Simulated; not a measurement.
# ScPt5Cl: from a guess to a relaxed structure, part 4 of 4

Where does this trial cell of ScPt5Cl go when cell and atoms are let free?

DFT PBE, scalar-relativistic, plane waves, PAW. Earlier steps stand in the parts before.

## (6) Final relaxation

The end of the coarse run is made exact in the group found at a tolerance of 0.06 Å and reduced to its primitive cell.

File input.yaml:

```yaml
crystal:
  lattice:
    - [3.9239383575, 0.0, 0.0]
    - [0.0, 3.9239383575, 0.0]
    - [0.0, 0.0, 8.5517164619]
  atoms:
    - { symbol: Sc, position: [0.0, 0.0, 0.0] }
    - { symbol: Pt, position: [0.5, 0.5, 0.0] }
    - { symbol: Pt, position: [0.0, 0.5, 0.2284857466] }
    - { symbol: Pt, position: [0.5, 0.0, 0.2284857466] }
    - { symbol: Pt, position: [0.0, 0.5, 0.7715142534] }
    - { symbol: Pt, position: [0.5, 0.0, 0.7715142534] }
    - { symbol: Cl, position: [0.0, 0.0, 0.5] }
basis:
  ecutwfc: 420
kpoints:
  mp_grid: { grid: [10, 10, 6] }
hamiltonian:
  xc: pbe
scf:
  occupations: { method: gaussian, width: 0.1 }
output:
  forces: true
  stress: true
  eigenvalues: true
  write_density: true
  write_potential: true
  elf: true
  volumetric_format: npy
relax:
  adjacent_minimum: "off"
  f_tol: 0.01
  max_steps: 80
  cell: { stress_tol: 0.05 }
```

Command:

```
$ dft run input.yaml --threads 1 --pin off --max-ram 2560MiB --backend cpu --events-out ev --progress --plain --runs-dir out
```

What it wrote:

```text
Warning: RAYON_NUM_THREADS=1 ignored (pool sized by the plan → 1); use --threads N
Engine: dft, x86_64-unknown-linux-gnu
Pseudopotentials: kind: paw
Pseudopotential: Sc, paw, valence charge 11, recommended cutoff 420 eV (normal), Sc.paw
Pseudopotential: Pt, paw, valence charge 18, recommended cutoff 420 eV (normal), Pt.paw
Pseudopotential: Cl, paw, valence charge 7, recommended cutoff 420 eV (normal), Cl.paw
Functional definition: PBE
  parameter kappa = 0.804
  parameter beta = 0.06672455060314922
  exchange = pbe_x(kappa = kappa, mu = beta*pi^2/3)
  correlation = pbe_c(beta = beta)
Crystal: 7 atoms, lattice volume = 131.673 Å³
Basis set: ecut = 420 eV, 2597 PW (Γ), exchange–correlation on 54×54×120 points (8 copies of the dense FFT grid, shifted against one another)
Bands: 65, of which v1, the nominal top of the filled ones, is band 54 counted from 1 (53 counted from 0)
Symmetry: 16 space group operations
Space group: P4/mmm (ITA 123), of the structure as read, at distance tolerance 5.1e-5 Å
k-points: 84 of 600
Non-local potential: Sc, projectors of the file, l = 0: 3, l = 1: 2, l = 2: 3, l = 3: 1
Non-local potential: Pt, projectors of the file, l = 0: 3, l = 1: 2, l = 2: 2, l = 3: 1
Non-local potential: Cl, projectors of the file, l = 0: 2, l = 1: 2, l = 2: 2
PAW form: soft (Blöchl's): semilocal exchange-correlation on the pseudo side does not see the compensation charge
PAW one-centre angular grid: Sc, 590 points (default); XC on 64 Gauss nodes
PAW one-centre angular grid: Pt, 590 points (default); XC on 64 Gauss nodes
PAW one-centre angular grid: Cl, 110 points (default); XC on 64 Gauss nodes
Initial density: superposition of atomic densities (neutral atoms: chi_scale 0, normalization atom), corrected by the library's trained network
Initial wavefunctions: pseudopotential atomic-orbital guess
Functional: x = pbe(κ = 0.804, μ = 0.2195149727645171), c = pbe(β = 0.06672455060314922)
SCF iter   1: F=—  HF=-65832.665808 eV  |F-HF|=—  |Δ(HF+E_count)|=         —  Δρ=1.18e-2  dr2=5.37e-1  ethr=1.77e-3  ⟨swp⟩=6.0  Hψ=18644  notcnv=0  defer=10
preconditioner: auto → LDOS  [metal: Δε(μ)=0.014 eV  Ē_g=6.635 eV  σ=0.100 eV  W_gap=0.08  n_scr=38 (ndim 8)  ℏωp=25.1 eV  f_vac=0.073  D(μ)=6.06/eV (n_scr^D=54)  β→1.0]
SCF iter   2: F=—  HF=-65832.631639 eV  |F-HF|=—  |Δ(HF+E_count)|=   3.42e-2  Δρ=7.95e-3  dr2=1.39e-1  ethr=4.98e-4  ⟨swp⟩=2.0  Hψ=8906  notcnv=0  defer=212
SCF iter   3: F=—  HF=-65832.612461 eV  |F-HF|=—  |Δ(HF+E_count)|=   1.92e-2  Δρ=3.51e-3  dr2=8.92e-2  ethr=1.29e-4  ⟨swp⟩=2.0  Hψ=8380  notcnv=0  defer=212
SCF iter   4: F=—  HF=-65832.605137 eV  |F-HF|=—  |Δ(HF+E_count)|=   7.32e-3  Δρ=2.01e-3  dr2=2.18e-2  ethr=8.26e-5  ⟨swp⟩=1.2  Hψ=5300  notcnv=0  defer=209
SCF iter   5: F=—  HF=-65832.603199 eV  |F-HF|=—  |Δ(HF+E_count)|=   1.94e-3  Δρ=1.03e-3  dr2=3.73e-3  ethr=2.02e-5  ⟨swp⟩=1.8  Hψ=5490  notcnv=0  defer=207
SCF iter   6: F=—  HF=-65832.602970 eV  |F-HF|=—  |Δ(HF+E_count)|=   2.29e-4  Δρ=4.76e-4  dr2=6.28e-4  ethr=3.45e-6  ⟨swp⟩=1.2  Hψ=5498  notcnv=0  defer=184
SCF iter   7: F=—  HF=-65832.602916 eV  |F-HF|=—  |Δ(HF+E_count)|=   5.42e-5  Δρ=1.57e-4  dr2=5.82e-5  ethr=5.81e-7  ⟨swp⟩=2.0  Hψ=6805  notcnv=0  defer=183
SCF iter   8: F=—  HF=-65832.602841 eV  |F-HF|=—  |Δ(HF+E_count)|=   7.51e-5  Δρ=2.75e-5  dr2=1.21e-6  ethr=5.39e-8  ⟨swp⟩=2.1  Hψ=7546  notcnv=0  defer=179
SCF iter   9: F=-65832.602841 eV  HF=-65832.602841 eV  |F-HF|=2.72e-9  |Δ(HF+E_count)|=   6.12e-8  Δρ=4.99e-6  dr2=2.58e-8  ethr=9.26e-11  ⟨swp⟩=13.1  Hψ=39879  notcnv=0
SCF 1 converged in 9 iterations: F = -65832.602841 eV  dr2 = 2.58e-8
relax step   1: F+E_penalty+E_count = -65832.60284112 eV  Δ(F+E_penalty+E_count) = +0.000e0 eV  max|allowed force component| = 9.161e-2 eV/Å  Δτ_max = 0.0000 Å  P = +0.177 GPa  Ω = 131.673 Å³  (9 SCF iters, dr2 threshold 1.00e-7 eV, accepted)
Crystal: 7 atoms, lattice volume = 131.568 Å³
Basis set: ecut = 420 eV, 2589 PW (Γ), exchange–correlation on 54×54×120 points (8 copies of the dense FFT grid, shifted against one another)
Initial density: handed on by an earlier stage of this run
Initial wavefunctions: those handed on with the density
iter 1 solved again at ethr=1.10e-5 eV; its pass at ethr=3.10e-3 eV (dr2=1.18e-2 eV) is discarded
SCF iter   1: F=—  HF=-65832.607884 eV  |F-HF|=—  |Δ(HF+E_count)|=         —  Δρ=3.28e-3  dr2=1.25e-2  ethr=1.10e-5  ⟨swp⟩=2.0  Hψ=24278  notcnv=0
preconditioner: auto → LDOS  [metal: Δε(μ)=0.002 eV  Ē_g=6.626 eV  σ=0.100 eV  W_gap=0.01  n_scr=38 (ndim 8)  ℏωp=25.1 eV  f_vac=0.071  D(μ)=8.27/eV (n_scr^D=84)  β→1.0]
SCF iter   2: F=—  HF=-65832.609051 eV  |F-HF|=—  |Δ(HF+E_count)|=   1.17e-3  Δρ=2.55e-3  dr2=2.22e-2  ethr=1.10e-5  ⟨swp⟩=2.0  Hψ=9054  notcnv=0
SCF iter   3: F=—  HF=-65832.605925 eV  |F-HF|=—  |Δ(HF+E_count)|=   3.13e-3  Δρ=7.84e-4  dr2=1.27e-3  ethr=1.10e-5  ⟨swp⟩=2.1  Hψ=8792  notcnv=0
SCF iter   4: F=—  HF=-65832.605740 eV  |F-HF|=—  |Δ(HF+E_count)|=   1.85e-4  Δρ=2.78e-4  dr2=4.32e-4  ethr=1.17e-6  ⟨swp⟩=2.0  Hψ=7499  notcnv=0
SCF iter   5: F=—  HF=-65832.605631 eV  |F-HF|=—  |Δ(HF+E_count)|=   1.09e-4  Δρ=1.79e-4  dr2=1.33e-4  ethr=4.00e-7  ⟨swp⟩=1.2  Hψ=5474  notcnv=0
SCF iter   6: F=—  HF=-65832.605622 eV  |F-HF|=—  |Δ(HF+E_count)|=   9.13e-6  Δρ=7.07e-5  dr2=1.85e-5  ethr=1.23e-7  ⟨swp⟩=1.0  Hψ=5460  notcnv=0
SCF iter   7: F=—  HF=-65832.605620 eV  |F-HF|=—  |Δ(HF+E_count)|=   1.51e-6  Δρ=3.16e-5  dr2=2.37e-6  ethr=1.72e-8  ⟨swp⟩=2.1  Hψ=7051  notcnv=0
SCF iter   8: F=-65832.605620 eV  HF=-65832.605620 eV  |F-HF|=1.57e-7  |Δ(HF+E_count)|=   2.67e-7  Δρ=9.32e-6  dr2=1.81e-7  ethr=6.48e-10  ⟨swp⟩=10.2  Hψ=37420  notcnv=0
SCF 2 converged in 8 iterations: F = -65832.605620 eV  dr2 = 1.81e-7
relax step   2: F+E_penalty+E_count = -65832.60561998 eV  Δ(F+E_penalty+E_count) = -2.779e-3 eV  max|allowed force component| = 6.655e-2 eV/Å  Δτ_max = 0.0177 Å  P = -0.330 GPa  Ω = 131.568 Å³  energy of the carried Pulay correction = +3.150e-5 eV  (8 SCF iters, dr2 threshold 7.00e-7 eV, accepted)
Crystal: 7 atoms, lattice volume = 131.451 Å³
iter 1 solved again at ethr=2.51e-6 eV; its pass at ethr=3.10e-3 eV (dr2=2.72e-3 eV) is discarded
SCF iter   1: F=—  HF=-65832.607473 eV  |F-HF|=—  |Δ(HF+E_count)|=         —  Δρ=1.31e-3  dr2=2.73e-3  ethr=2.51e-6  ⟨swp⟩=2.2  Hψ=19253  notcnv=0
preconditioner: auto → LDOS  [metal: Δε(μ)=0.006 eV  Ē_g=6.609 eV  σ=0.100 eV  W_gap=0.04  n_scr=38 (ndim 8)  ℏωp=25.1 eV  f_vac=0.072  D(μ)=8.00/eV (n_scr^D=76)  β→1.0]
SCF iter   2: F=—  HF=-65832.608119 eV  |F-HF|=—  |Δ(HF+E_count)|=   6.47e-4  Δρ=1.43e-3  dr2=7.43e-3  ethr=2.51e-6  ⟨swp⟩=2.0  Hψ=8320  notcnv=0  recentre
SCF iter   3: F=—  HF=-65832.607051 eV  |F-HF|=—  |Δ(HF+E_count)|=   1.07e-3  Δρ=4.77e-4  dr2=3.97e-4  ethr=2.51e-6  ⟨swp⟩=2.0  Hψ=8171  notcnv=0
SCF iter   4: F=—  HF=-65832.606922 eV  |F-HF|=—  |Δ(HF+E_count)|=   1.28e-4  Δρ=6.71e-5  dr2=2.77e-5  ethr=3.67e-7  ⟨swp⟩=2.1  Hψ=6897  notcnv=0
SCF iter   5: F=—  HF=-65832.606919 eV  |F-HF|=—  |Δ(HF+E_count)|=   3.01e-6  Δρ=3.43e-5  dr2=4.64e-6  ethr=2.57e-8  ⟨swp⟩=2.2  Hψ=6665  notcnv=0
SCF iter   6: F=-65832.606918 eV  HF=-65832.606919 eV  |F-HF|=5.39e-7  |Δ(HF+E_count)|=   4.63e-7  Δρ=1.26e-5  dr2=5.94e-7  ethr=6.48e-10  ⟨swp⟩=9.5  Hψ=39910  notcnv=0
SCF 3 converged in 6 iterations: F = -65832.606918 eV  dr2 = 5.94e-7
relax step   3: F+E_penalty+E_count = -65832.60691834 eV  Δ(F+E_penalty+E_count) = -1.298e-3 eV  max|allowed force component| = 1.192e-3 eV/Å  Δτ_max = 0.0071 Å  P = +0.064 GPa  Ω = 131.451 Å³  energy of the carried Pulay correction = +6.619e-5 eV  (6 SCF iters, dr2 threshold 7.00e-7 eV, accepted)
[... 11 lines left out ...]
relax step   4: F+E_penalty+E_count = -65832.60690647 eV  Δ(F+E_penalty+E_count) = +1.187e-5 eV  max|allowed force component| = 7.003e-5 eV/Å  Δτ_max = 0.0005 Å  P = -0.017 GPa  Ω = 131.541 Å³  energy of the carried Pulay correction = +3.951e-5 eV  (7 SCF iters, dr2 threshold 1.52e-8 eV, accepted)
Initial wavefunctions: pseudopotential atomic-orbital guess (no wavefunctions were taken with the density)
iter 1 solved again at ethr=2.23e-7 eV; its pass at ethr=3.10e-3 eV (dr2=2.41e-4 eV) is discarded
SCF iter   1: F=—  HF=-65832.606900 eV  |F-HF|=—  |Δ(HF+E_count)|=         —  Δρ=2.03e-5  dr2=4.51e-8  ethr=2.23e-7  ⟨swp⟩=4.0  Hψ=33009  notcnv=0
eigensolver tolerance schedule: the retry pair's looser diagonalisation over-reported the residual by 5329.63 of it (diagonalisation noise at 0.62 of the residual, at the tolerance the schedule requests for it); recorded, not acted on — ethr = c·dr2/N_el stays at c = 1.0e-1
preconditioner: auto → LDOS  [metal: Δε(μ)=0.007 eV  Ē_g=6.614 eV  σ=0.100 eV  W_gap=0.04  n_scr=38 (ndim 8)  ℏωp=25.1 eV  f_vac=0.073  D(μ)=8.03/eV (n_scr^D=76)  β→1.0]
SCF iter   2: F=—  HF=-65832.606838 eV  |F-HF|=—  |Δ(HF+E_count)|=   6.14e-5  Δρ=4.56e-6  dr2=1.99e-8  ethr=4.18e-11  ⟨swp⟩=3.1  Hψ=13840  notcnv=0
SCF iter   3: F=—  HF=-65832.606838 eV  |F-HF|=—  |Δ(HF+E_count)|=   1.18e-8  Δρ=1.30e-6  dr2=2.29e-9  ethr=1.84e-11  ⟨swp⟩=2.7  Hψ=9870  notcnv=0
SCF iter   4: F=—  HF=-65832.606838 eV  |F-HF|=—  |Δ(HF+E_count)|=   6.69e-9  Δρ=7.58e-7  dr2=2.47e-9  ethr=2.12e-12  ⟨swp⟩=2.0  Hψ=8202  notcnv=0
SCF iter   5: F=—  HF=-65832.606838 eV  |F-HF|=—  |Δ(HF+E_count)|=  1.75e-10  Δρ=4.13e-7  dr2=4.38e-10  ethr=2.12e-12  ⟨swp⟩=2.2  Hψ=7276  notcnv=0
SCF iter   6: F=—  HF=-65832.606838 eV  |F-HF|=—  |Δ(HF+E_count)|=  5.82e-11  Δρ=2.31e-7  dr2=1.74e-10  ethr=1.00e-12  ⟨swp⟩=1.0  Hψ=5460  notcnv=0
SCF iter   7: F=-65832.606838 eV  HF=-65832.606838 eV  |F-HF|=2.91e-11  |Δ(HF+E_count)|=  5.82e-11  Δρ=8.54e-8  dr2=3.22e-11  ethr=1.00e-12  ⟨swp⟩=6.9  Hψ=25255  notcnv=0
SCF 5 converged in 7 iterations: F = -65832.606838 eV  dr2 = 3.22e-11
relax step   5: F+E_penalty+E_count = -65832.60683842 eV  Δ(F+E_penalty+E_count) = +6.806e-5 eV  max|allowed force component| = 9.749e-5 eV/Å  Δτ_max = 0.0000 Å  P = -0.017 GPa  Ω = 131.541 Å³  stress off target by 1.98e-2 GPa  SCF on the basis re-selected at this cell (its energy is not comparable with the rows above)  (7 SCF iters)
basis re-selected at this cell: Δ(F+E_penalty+E_count) = +6.806e-5 eV, ΔP = +0.000 GPa vs the last step (what re-selecting the basis moved, of the pressure what is left beyond the Pulay correction that the steps carried, after the strain that the cell walked since its last selection, with what the two solves' SCF thresholds leave and, on support functions, any second-order correction that the steps lacked; it is no measure of the basis error at this ecutwfc). This SCF's stress stands 1.98e-2 GPa from its target on what of the cell is left free (relax.cell.stress_tol is 5.00e-2 GPa) and its largest allowed force component is 9.75e-5 eV/Å (relax.f_tol is 1.00e-2 eV/Å): within both
SCF converged after 7 iterations
Free energy (F): -65832.606838 eV
Harris-Foulkes:  -65832.606838 eV  (|F-HF|=2.91e-11)
Internal energy: -65832.566668 eV  (E = F + TS)
E sigma→0 (E₀):  -65832.586753 eV
Entropy (-TS):   -0.040170 eV (-5.739 meV/atom)
Fermi energy:    14.909624 eV
--- Per-component energies (eV) ---
  E_band       = -1391.231740
  E_kinetic    = 3614.216984
  E_local      = -14534.838357  (includes V_loc(G=0)·N_el)
  E_nonlocal   = 1111.354661
  E_hartree    = 5870.540080
  E_xc         = -1519.966518
  E_vxc        = -1764.533579  (∫ρ·V_xc dr)
  E_paw        = -48886.001412  (= ΣΔE_a)
  E_vpaw       = -1558.513043  (= ΣTr[D̂ρ^β])
  E_aug_tail   = 0.001078  (compensation charges beyond the density's cutoff)
  E_ewald      = -11487.873184
  E_smearing   = -0.040170  (= −TS)
  E_closure    = 0.000000  (closes the sum)
  Σ components = -65832.606838   (vs F -65832.606838, Δ=0.00e0)
--- Forces (eV/Å), atoms counted from 1 ---
  atom   1  Sc     0.00000000    -0.00000000     0.00000000
  atom   2  Pt    -0.00000000    -0.00000000    -0.00000000
  atom   3  Pt    -0.00000000     0.00000000    -0.00009749
  atom   4  Pt     0.00000000     0.00000000    -0.00009749
  atom   5  Pt     0.00000000     0.00000000     0.00009749
  atom   6  Pt    -0.00000000     0.00000000     0.00009749
  atom   7  Cl     0.00000000     0.00000000     0.00000000
  max |Σ_I F_I| component: 1.05e-28 eV/Å
--- Stress (GPa, compression-positive) ---
       -0.019834      -0.000000      -0.000000
       -0.000000      -0.019834      -0.000000
       -0.000000      -0.000000      -0.010434
  P = ⅓ Tr σ = -0.0167 GPa (-0.167 kbar)
--- Band table (eV; the first three rows and the last of 84) ---
  k-point 0: bands = ["-83.5942", "-82.8013", "-82.8012", "-82.7782", "-82.7782", "-37.8983", "-37.7951", "-37.7951", "-37.1857", "-37.1857", "-37.1776", "-37.1776", "-36.9720", "-36.9525", "-36.9511", "-36.9511", "-36.9494", "-36.9494", "-36.9196", "-36.9180", "-33.7284", "-12.4229", "-12.4229", "-12.3942", "0.1033", "7.0342", "8.1491", "9.2466", "9.5529", "9.6719", "9.7016", "9.8978", "9.8978", "9.9305", "10.2332", "11.1642", "11.1642", "11.6384", "11.7872", "12.9244", "12.9244", "12.9370", "12.9370", "13.4638", "13.7074", "13.8373", "13.9965", "13.9965", "14.3785", "14.5897", "14.5897", "14.8228", "14.9151", "15.2616", "16.1163", "16.1182", "18.0540", "18.0540", "18.2889", "18.7182", "19.5831", "19.5831", "19.6576", "20.0190", "21.9262"]
  k-point 1: bands = ["-83.5942", "-82.8013", "-82.8012", "-82.7782", "-82.7782", "-37.8983", "-37.7951", "-37.7951", "-37.1857", "-37.1857", "-37.1776", "-37.1776", "-36.9720", "-36.9526", "-36.9511", "-36.9511", "-36.9494", "-36.9494", "-36.9196", "-36.9180", "-33.7284", "-12.4229", "-12.4229", "-12.3942", "0.1040", "6.9681", "8.2759", "9.2470", "9.5553", "9.5556", "9.7021", "9.8823", "9.8823", "10.0285", "10.2323", "11.2414", "11.2414", "11.6447", "11.7877", "12.5770", "12.5770", "13.2347", "13.2347", "13.3586", "13.6371", "13.6624", "13.9548", "13.9548", "14.4105", "14.6271", "14.6271", "14.8227", "14.9271", "15.6696", "16.1164", "16.1181", "18.1073", "18.1073", "18.2991", "18.6291", "19.4654", "19.4654", "19.6577", "19.7918", "21.9212"]
  k-point 2: bands = ["-83.5942", "-82.8013", "-82.8012", "-82.7782", "-82.7782", "-37.8983", "-37.7951", "-37.7951", "-37.1857", "-37.1857", "-37.1776", "-37.1776", "-36.9719", "-36.9526", "-36.9511", "-36.9511", "-36.9494", "-36.9494", "-36.9196", "-36.9180", "-33.7284", "-12.4229", "-12.4229", "-12.3942", "0.1053", "6.8603", "8.5410", "9.2479", "9.3528", "9.5609", "9.7032", "9.8534", "9.8534", "10.1645", "10.2305", "11.4428", "11.4428", "11.6665", "11.7886", "12.2147", "12.2147", "12.9828", "13.4661", "13.4661", "13.5643", "13.5841", "13.8621", "13.8621", "14.4609", "14.6933", "14.6933", "14.8224", "14.9528", "16.1164", "16.1181", "16.4446", "18.2264", "18.2472", "18.2472", "18.3198", "19.2067", "19.2067", "19.4943", "19.6579", "21.9121"]
  k-point 83: bands = ["-83.5940", "-82.7897", "-82.7897", "-82.7897", "-82.7897", "-37.9098", "-37.7992", "-37.7992", "-37.2295", "-37.2031", "-37.1948", "-37.1916", "-36.9518", "-36.9516", "-36.9420", "-36.9420", "-36.9325", "-36.9325", "-36.9121", "-36.9120", "-33.7250", "-12.4564", "-12.4564", "-12.3847", "0.3450", "9.1237", "9.1237", "9.1855", "9.5068", "10.2159", "10.2159", "10.9060", "11.1407", "11.2634", "11.2634", "11.5774", "11.5774", "11.6659", "11.6794", "11.7487", "12.0570", "12.0570", "13.1377", "13.1377", "13.1659", "13.1659", "13.2163", "13.7873", "13.9639", "14.0936", "14.1084", "14.9407", "15.0841", "15.0841", "15.4777", "16.4689", "16.9112", "17.2213", "17.2213", "17.8721", "17.8721", "18.7391", "19.4577", "19.4577", "19.9848"]
--- Relaxed structure (4 steps of the walk, 4 accepted, 1 SCFs on fresh bases) ---
  F+E_penalty+E_count = -65832.60683842 eV   max|allowed force component| = 9.749e-5 eV/Å   (the final SCF, on the basis selected at the relaxed cell)
  cell:  # Å, volume = 131.5407 Å³
    - [3.9124841490541877, 3.0637787802415838e-34, 0.0]
    - [3.0637787802415838e-34, 3.9124841490541877, 0.0]
    - [0.0, 0.0, 8.593201500550123]
  atoms:
    - { symbol: Sc, position: [3.4181796899981265e-35, 9.641019638456254e-36, 1.4489350794623902e-20] }
    - { symbol: Pt, position: [0.49999999999999994, 0.49999999999999994, 1.4489350794623902e-20] }
    - { symbol: Pt, position: [-1.176642624057047e-34, 0.49999999999999994, 0.22966663630724055] }
    - { symbol: Pt, position: [0.49999999999999994, 2.3445206848064075e-35, 0.22966663630724055] }
    - { symbol: Pt, position: [-1.758390513604805e-35, 0.49999999999999994, 0.7703333636927595] }
    - { symbol: Pt, position: [0.49999999999999994, -1.3365959044223443e-35, 0.7703333636927595] }
    - { symbol: Cl, position: [-8.764563307687502e-36, 3.5058253230750005e-36, 0.5] }
```

It took 2.9 min on 1 thread of Intel Xeon Platinum 8488C (Sapphire Rapids), shared host; peak memory 0.83 GiB.

Relaxation path:

```
step  energy from step 1 (eV/cell)  largest force component (eV/Å)  pressure (GPa)  volume (Å³)
   1                        0.0000                          0.0916            0.18       131.67
   2                       -0.0028                          0.0665           -0.33       131.57
   3                       -0.0041                          0.0012            0.06       131.45
   4                       -0.0041                          0.0001           -0.02       131.54
   5                       -0.0040                          0.0001           -0.02       131.54
```

Step 1 is the start. Step 5 repeats the geometry before it on a plane-wave basis chosen anew for that cell, so its energy need not be comparable with the rows above.

|  | before | after | change |
| --- | --- | --- | --- |
| a (Å) | 3.924 | 3.912 | -0.3 % |
| b (Å) | 3.924 | 3.912 | -0.3 % |
| c (Å) | 8.552 | 8.593 | +0.5 % |
| volume (Å³/atom) | 18.81 | 18.79 | -0.1 % |
| shortest distance (Å) | 2.769 | 2.767 | -0.1 % |
| space group (0.01 Å) | P4/mmm | P4/mmm | same |

Forces and stress were held to the start's 16 operations: a distortion of lower symmetry was not tested.

Density in a lattice plane of the grid's cell (edges 3.91 and 8.59 Å, at 0.000 of the third edge), which holds Sc and Pt and Cl.

Ten even steps from ' ' (-0.07 e/Å³) to '@' (11.22 e/Å³):
```
==--              --
                    
        ::--::      
      ..**@@**..    
      ..##@@##..    
        --==--      
                    
                    
....              ..
  ....          ....
....              ..
                    
                    
        --==--      
      ..##@@##..    
      ..**@@**..    
        ::--::      
                    
==--              --
**++..          ..++
```
Columns run along the first of these edges and rows up along the second, over one cell in 10 and 20 even steps from the bottom left corner. Atoms in the plane (fractional): Sc at (0.00, 0.00), Pt at (0.50, 0.23), Pt at (0.50, 0.77), Cl at (1.00, 0.50).

ELF in the same plane.

Values, 12 rows by 6 columns:
```
0.61 0.23 0.31 0.31 0.31 0.23
0.10 0.30 0.51 0.62 0.51 0.30
0.11 0.23 0.60 0.66 0.60 0.23
0.17 0.12 0.29 0.44 0.29 0.12
0.83 0.78 0.17 0.08 0.17 0.78
0.25 0.86 0.54 0.02 0.54 0.86
0.83 0.78 0.17 0.08 0.17 0.78
0.17 0.12 0.29 0.44 0.29 0.12
0.11 0.23 0.60 0.66 0.60 0.23
0.10 0.30 0.51 0.62 0.51 0.30
0.61 0.23 0.31 0.31 0.31 0.23
0.00 0.69 0.07 0.17 0.07 0.69
```
Columns run along the first of these edges and rows up along the second, over one cell in 6 and 12 even steps from the bottom left corner. Atoms in the plane (fractional): Sc at (0.00, 0.00), Pt at (0.50, 0.23), Pt at (0.50, 0.77), Cl at (1.00, 0.50).

Both are smooth fields of the valence electrons: close to the nuclei they are not physical.

Outside the cores ELF peaks at 0.88 in the shell around Cl, 0.8 Å from Cl.

## (7) What came out

What follows sums up all 4 parts. Changes of volume or cell count from the first structure of part 1.

| quantity | value |
| --- | --- |
| symmetry at the end (tolerance 0.05 Å) | space group P4/mmm (No. 123) |
| conventional cell | a = 3.912 Å, b = 3.912 Å, c = 8.593 Å, α = 90.00°, β = 90.00°, γ = 90.00° |
| volume | 18.79 Å³/atom |
| energy over the elements (uncorrected; H, N, O, F and Cl as molecules) | -0.32 eV/atom |
| gap on the mesh | none (metal) |

**Reading.** The space group P4/mmm (No. 123) is kept, and the volume per atom grows by 10.9 % from the first guess. It lies below the elements, which doesn't yet make it stable: competing phases were not computed in this session. No finished test with a distortion of lower symmetry is shown, so the end may be a saddle point. Spin-orbit coupling is left out for Pt. Other magnetic orders were not searched.
